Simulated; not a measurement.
# Ge: scans of the energy surface, part 2 of 2

Aim: for Ge, compute the harmonic modes and freeze in mode 4 at growing amplitude.

DFT PBEsol, scalar-relativistic, plane waves, PAW. Earlier steps stand in the parts before.

### 11 x = 0.075 Å

The input, input.yaml:

```yaml
crystal:
  lattice:
    - [0.0, 2.8378807265, 2.8378807265]
    - [2.8378807265, 0.0, 2.8378807265]
    - [2.8378807265, 2.8378807265, 0.0]
  atoms:
    - { symbol: Ge, position: [0.486785914, 0.513214086, 0.513214086] }
    - { symbol: Ge, position: [0.763214086, 0.736785914, 0.736785914] }
basis:
  ecutwfc: 420
kpoints:
  mp_grid: { grid: [18, 18, 18] }
hamiltonian:
  xc: pbesol
scf:
  occupations: { method: gaussian, width: 0.15 }
output:
  forces: true
  stress: true
  eigenvalues: true
  write_density: true
  write_potential: true
  elf: true
  volumetric_format: npy
```

The run is started by

```
dft run input.yaml --threads 2 --pin off --max-ram 5120MiB --backend cpu --events-out ev --progress --plain --runs-dir out
```

Log, shortened:

```text
Warning: RAYON_NUM_THREADS=2 ignored (pool sized by the plan → 2); use --threads N
[...]
Pseudopotentials: kind: paw
Pseudopotential: Ge, paw, valence charge 14, recommended cutoff 420 eV (normal), Ge.paw
Functional definition: PBEsol
[...]
Crystal: 2 atoms, lattice volume = 45.710 Å³
Basis set: ecut = 420 eV, 893 PW (Γ), exchange–correlation on 54×54×54 points (8 copies of the dense FFT grid, shifted against one another)
Bands: 18, of which v1, the nominal top of the filled ones, is band 14 counted from 1 (13 counted from 0)
Symmetry: 8 space group operations
Space group: Imma (ITA 74), of the structure as read, at distance tolerance 3.6e-5 Å
k-points: 865 of 5832
[...]
SCF iter   1: F=—  HF=-8506.874890 eV  |F-HF|=—  |Δ(HF+E_count)|=         —  Δρ=2.58e-3  dr2=3.44e-3  ethr=1.77e-3  ⟨swp⟩=5.2  Hψ=71674  notcnv=0
[...]
SCF iter   7: F=-8506.873477 eV  HF=-8506.873477 eV  |F-HF|=1.75e-8  |Δ(HF+E_count)|=   8.58e-7  Δρ=9.20e-6  dr2=2.28e-8  ethr=3.57e-10  ⟨swp⟩=6.1  Hψ=90695  notcnv=0
[...]
SCF converged after 7 iterations
Free energy (F): -8506.873477 eV
[...]
E sigma→0 (E₀):  -8506.872919 eV
Entropy (-TS):   -0.001116 eV (-0.558 meV/atom)
Fermi energy:    8.521476 eV
[...]
--- Forces (eV/Å), atoms counted from 1 ---
  atom   1  Ge    -1.59373908    -0.00000000    -0.00000000
  atom   2  Ge     1.59373908     0.00000000     0.00000000
[...]
--- Stress (GPa, compression-positive) ---
        0.076838       0.000000      -0.000000
        0.000000       1.047880       4.509903
       -0.000000       4.509903       1.047880
  P = ⅓ Tr σ = 0.7242 GPa (7.242 kbar)
--- Band table (eV; the first three rows and the last of 865) ---
  k-point 0: bands = ["-16.5402", "-16.5246", "-16.4809", "-16.4754", "-16.4724", "-16.2860", "-16.2586", "-16.2586", "-16.2552", "-16.2487", "-4.4345", "7.6191", "8.2062", "8.3737", "9.0077", "10.3140", "10.7696", "11.3702"]
[...]
```

It took 23 s on 2 threads of Arm Neoverse V2, shared host; peak memory 0.76 GiB.

The maps below are laid out on this run's own conventional cell (a, b, c = 4.013, 4.013, 5.676 Å).

Density in a lattice plane of the grid's cell (edges 4.01 and 5.68 Å, at 0.000 of the third edge), which holds Ge.

Ten even steps from ' ' (0.02 e/Å³) to '@' (51.14 e/Å³):
```
                                
                                
                                
              ..::..            
            ..==@@==..          
              --**--            
                ..              
                                
**--                          --
@@++..                      ..++
--..                          ..
                                
                                
                                
                                
                                
                                
                                
                                
                                
```
Columns run along the first of these edges and rows up along the second, over one cell in 16 and 20 even steps from the bottom left corner. Atoms in the plane (fractional): Ge at (0.00, 0.51), Ge at (0.50, 0.74).

ELF in the same plane.

Ten even steps from ' ' (0.01) to '@' (0.72):
```
      ..::==++******++==::..    
    ..::==++++++++++++++==::..  
....::==++++==------==++++==::..
::--==**++==--      --==++++==--
++++####**==..      ..==**####++
++**%%@@%%++::      ::++%%@@%%**
==++**@@@@##==::..::==##@@@@**++
..::==##@@@@**++==++**@@@@##==::
    ::++%%@@%%**++**%%@@%%++::  
    ..==**####**++**####**==..  
  ..--==++**==--::--==**++==--..
--====++++==::......::==++++====
++++++++==::..      ..::==++++++
****++==::..          ..::==++**
====--::..              ..::--==
::::....                  ....::
                                
                                
          ....::::::....        
        ..::--==++==--::..      
```
Columns run along the first of these edges and rows up along the second, over one cell in 16 and 20 even steps from the bottom left corner. Atoms in the plane (fractional): Ge at (0.00, 0.51), Ge at (0.50, 0.74).

Both are smooth fields of the valence electrons: close to the nuclei they are not physical.

Maxima of ELF outside the ion cores: 0.76 on the Ge–Ge line, 1.2 Å from Ge.

### 12 x = 0.025 Å

The input, input.yaml:

```yaml
crystal:
  lattice:
    - [0.0, 2.8378807265, 2.8378807265]
    - [2.8378807265, 0.0, 2.8378807265]
    - [2.8378807265, 2.8378807265, 0.0]
  atoms:
    - { symbol: Ge, position: [0.4955953047, 0.5044046953, 0.5044046953] }
    - { symbol: Ge, position: [0.7544046953, 0.7455953047, 0.7455953047] }
basis:
  ecutwfc: 420
kpoints:
  mp_grid: { grid: [18, 18, 18] }
hamiltonian:
  xc: pbesol
scf:
  occupations: { method: gaussian, width: 0.15 }
output:
  forces: true
  stress: true
  eigenvalues: true
```

The run is started by

```
dft run input.yaml --threads 2 --pin off --max-ram 5120MiB --backend cpu --events-out ev --progress --plain --runs-dir out
```

Log, shortened:

```text
[...]
SCF converged after 8 iterations
Free energy (F): -8506.980967 eV
[...]
E sigma→0 (E₀):  -8506.980700 eV
Entropy (-TS):   -0.000535 eV (-0.267 meV/atom)
Fermi energy:    8.406860 eV
[...]
--- Forces (eV/Å), atoms counted from 1 ---
  atom   1  Ge    -0.54218713    -0.00000000    -0.00000000
  atom   2  Ge     0.54218713     0.00000000    -0.00000000
[...]
--- Stress (GPa, compression-positive) ---
        0.036475       0.000000      -0.000000
        0.000000       0.127348       1.474234
       -0.000000       1.474234       0.127348
  P = ⅓ Tr σ = 0.0971 GPa (0.971 kbar)
--- Band table (eV; the first three rows and the last of 865) ---
  k-point 0: bands = ["-16.4965", "-16.4873", "-16.4743", "-16.4509", "-16.4499", "-16.2495", "-16.2426", "-16.2382", "-16.2315", "-16.2305", "-4.4108", "8.0826", "8.2110", "8.3215", "8.5469", "10.6614", "10.8299", "11.0148"]
[...]
```

It took 19 s on 2 threads of Arm Neoverse V2, shared host; peak memory 0.78 GiB.

### 13 Results of the scan

All points in order; energies are free energies above the reference cell:

| x (Å) | ΔE (meV/cell) | force along the mode (eV/Å) | pressure (GPa) |
| --- | --- | --- | --- |
| -0.200 | 791.3 | 7.203 | 4.6 |
| -0.100 | 212.9 | 4.150 | 1.2 |
| 0.000 | 0.0 | 0.000 | 0.0 |
| 0.025 | 13.6 | -1.084 | 0.1 |
| 0.050 | 54.1 | -2.157 | 0.3 |
| 0.075 | 121.0 | -3.187 | 0.7 |
| 0.125 | 327.9 | -5.032 | 1.9 |
| 0.150 | 463.9 | -5.835 | 2.7 |
| 0.175 | 619.0 | -6.563 | 3.6 |

Not run, since symmetry makes them alike: 0.200 repeats -0.200, -0.150 repeats 0.150, 0.100 repeats -0.100, -0.050 repeats 0.050. Energy, pressure and gap are the same there.

### 14 Outcome

The summary covers parts 1 to 2.

```
                                                               quantity                 value
                                                                  modes  6 from 0 to 285 cm⁻¹
                   harmonic wavenumber of the mode (frozen normal mode)              285 cm⁻¹
the same from the force at an amplitude of 0.025 Å (frozen normal mode)              285 cm⁻¹
```

**Reading.** Normal modes: no mode of this cell is imaginary beyond 10 cm⁻¹; other wave vectors were not probed. Frozen normal mode: the force at the smallest amplitude gives 285 cm⁻¹ against 285 cm⁻¹ from the phonon run, so the curve is close to a parabola there. No sampled point lies below the undisturbed cell. Ge is measured to have a gap, so the metal found with PBEsol is a failure of that level.
